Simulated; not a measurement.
# LaRh3C (Pm-3m): test of the smearing width, by script

How much does the smearing width move the energy of LaRh3C (Pm-3m)? Aim: a test of the smearing width, for LaRh3C (Pm-3m), run from a script.

Computed with an electronic-structure code, driven from Python. Level of theory: DFT PBEsol, plane waves, PAW.

## 1. The structure

It takes space group Pm-3m (No. 221, cubic). Conventional cell: a = 4.267 Å, b = 4.267 Å, c = 4.267 Å, α = 90.00°, β = 90.00°, γ = 90.00°. La (site symmetry m-3m) is surrounded by 12 Rh at 3.02 Å. Around Rh (site symmetry 4/mmm) lie 2 C at 2.13 Å. C (site symmetry m-3m) is surrounded by 6 Rh at 2.13 Å.

No structure file is read: the coordinates are typed or built in the script.

## 2. The code

File larh3c_smear.py:

```python
"""How the energy of LaRh3C depends on the smearing."""

import dft as az
from tabulate import tabulate

crystal = (
    az.Lattice.cubic(4.26694)
    .space_group(221)
    .atom("La", (0.5, 0.5, 0.5))
    .atom("Rh", (0.5, 0.0, 0.0))
    .atom("C", (0.0, 0.0, 0.0))
)

calc = (
    crystal.calculation()
    .functional("pbesol")
    .basis(550)
    .kpoints(6)
)

rows = []
for value in [0.25, 0.15, 0.1, 0.05, 0.025]:
    report = calc.occupations("methfessel_paxton", width=value).run().report
    rows.append((value, report["free_energy_ev"] / len(report["lattice"]["sites"]), report["n_iterations"], report["n_kpoints"]))

print(tabulate(rows, headers=["width (eV)", "F/atom (eV)", "iterations", "k-points"], floatfmt=".4f", tablefmt="grid"))

# differences from the last row
for row in rows[:-1]:
    shift = 1000 * (row[1] - rows[-1][1])
    print(f"{row[0]}: {shift:+.2f} meV/atom" + ("  (within 2 meV)" if abs(shift) < 2 else ""))
```

## 3. The input behind the calls

The package turns the script's settings into the engine's input (first run):

```yaml
crystal:
  lattice:
    bravais: cubic
    a: 4.26694
  space_group: 221
  atoms:
    - { symbol: La, position: [0.5, 0.5, 0.5] }
    - { symbol: Rh, position: [0.5, 0.0, 0.0] }
    - { symbol: C, position: [0.0, 0.0, 0.0] }
basis:
  ecutwfc: 550.0
kpoints:
  mp_grid:
    grid: [6, 6, 6]
hamiltonian:
  xc: pbesol
scf:
  occupations:
    method: methfessel_paxton
    width: 0.25
```

## 4. The run

Launch:

```bash
$ python larh3c_smear.py
```

The program printed:

```text
+--------------+---------------+--------------+------------+
|   width (eV) |   F/atom (eV) |   iterations |   k-points |
+==============+===============+==============+============+
|       0.2500 |    -5085.2064 |            7 |         20 |
+--------------+---------------+--------------+------------+
|       0.1500 |    -5085.2069 |            7 |         20 |
+--------------+---------------+--------------+------------+
|       0.1000 |    -5085.2070 |            7 |         20 |
+--------------+---------------+--------------+------------+
|       0.0500 |    -5085.2069 |            7 |         20 |
+--------------+---------------+--------------+------------+
|       0.0250 |    -5085.2069 |            7 |         20 |
+--------------+---------------+--------------+------------+
0.25: +0.47 meV/atom  (within 2 meV)
0.15: -0.09 meV/atom  (within 2 meV)
0.1: -0.09 meV/atom  (within 2 meV)
0.05: -0.04 meV/atom  (within 2 meV)
```

Wall time 23 s (1 thread of Arm Neoverse V1, shared host); peak memory 0.44 GiB.

## 5. Inputs of later runs

The engine's inputs for some of the other runs:

Run 3, against run 1:

```diff
@@ -20 +20 @@
-    width: 0.25
+    width: 0.1
```

Run 4, against run 1:

```diff
@@ -20 +20 @@
-    width: 0.25
+    width: 0.05
```

Run 5, against run 1:

```diff
@@ -20 +20 @@
-    width: 0.25
+    width: 0.025
```

## 6. Run by run

From the records of these 5 runs:

| run | width (eV) | energy from run 5 (meV/atom) | the same at zero width (meV/atom) | SCF cycles | CPU time (s) |
| --- | --- | --- | --- | --- | --- |
| 1 | 0.25 | 0.47 | -0.19 | 7 | 4.4 |
| 2 | 0.15 | -0.09 | -0.16 | 7 | 4.2 |
| 3 | 0.1 | -0.09 | -0.08 | 7 | 4.2 |
| 4 | 0.05 | -0.04 | -0.04 | 7 | 4.2 |
| 5 | 0.025 | 0.00 | 0.00 | 7 | 4.2 |

Energies are free energies F = E - TS of the smeared occupations. 

## 7. Results

| quantity | value |
| --- | --- |
| runs compared | 5 |
| last run but one, from the last | -0.04 meV/atom |
| within 5 meV/atom of the last run from | 0.25 |

What this shows: Going from 0.025 to 0.25 eV changes F by +0.5 meV an atom. This scheme is built to cancel the term in the square of the width, so the shifts stay small and are partly the mesh's error. No spin polarisation was allowed. For a metal this k-point mesh is coarse: on a finer one energies can move by several to tens of meV an atom and pressures by half a GPa or more, differences at one mesh by less. The narrowest width needs the finest mesh, so the last row is no converged reference. This cell is a computed structure, which may not be the phase found in nature.
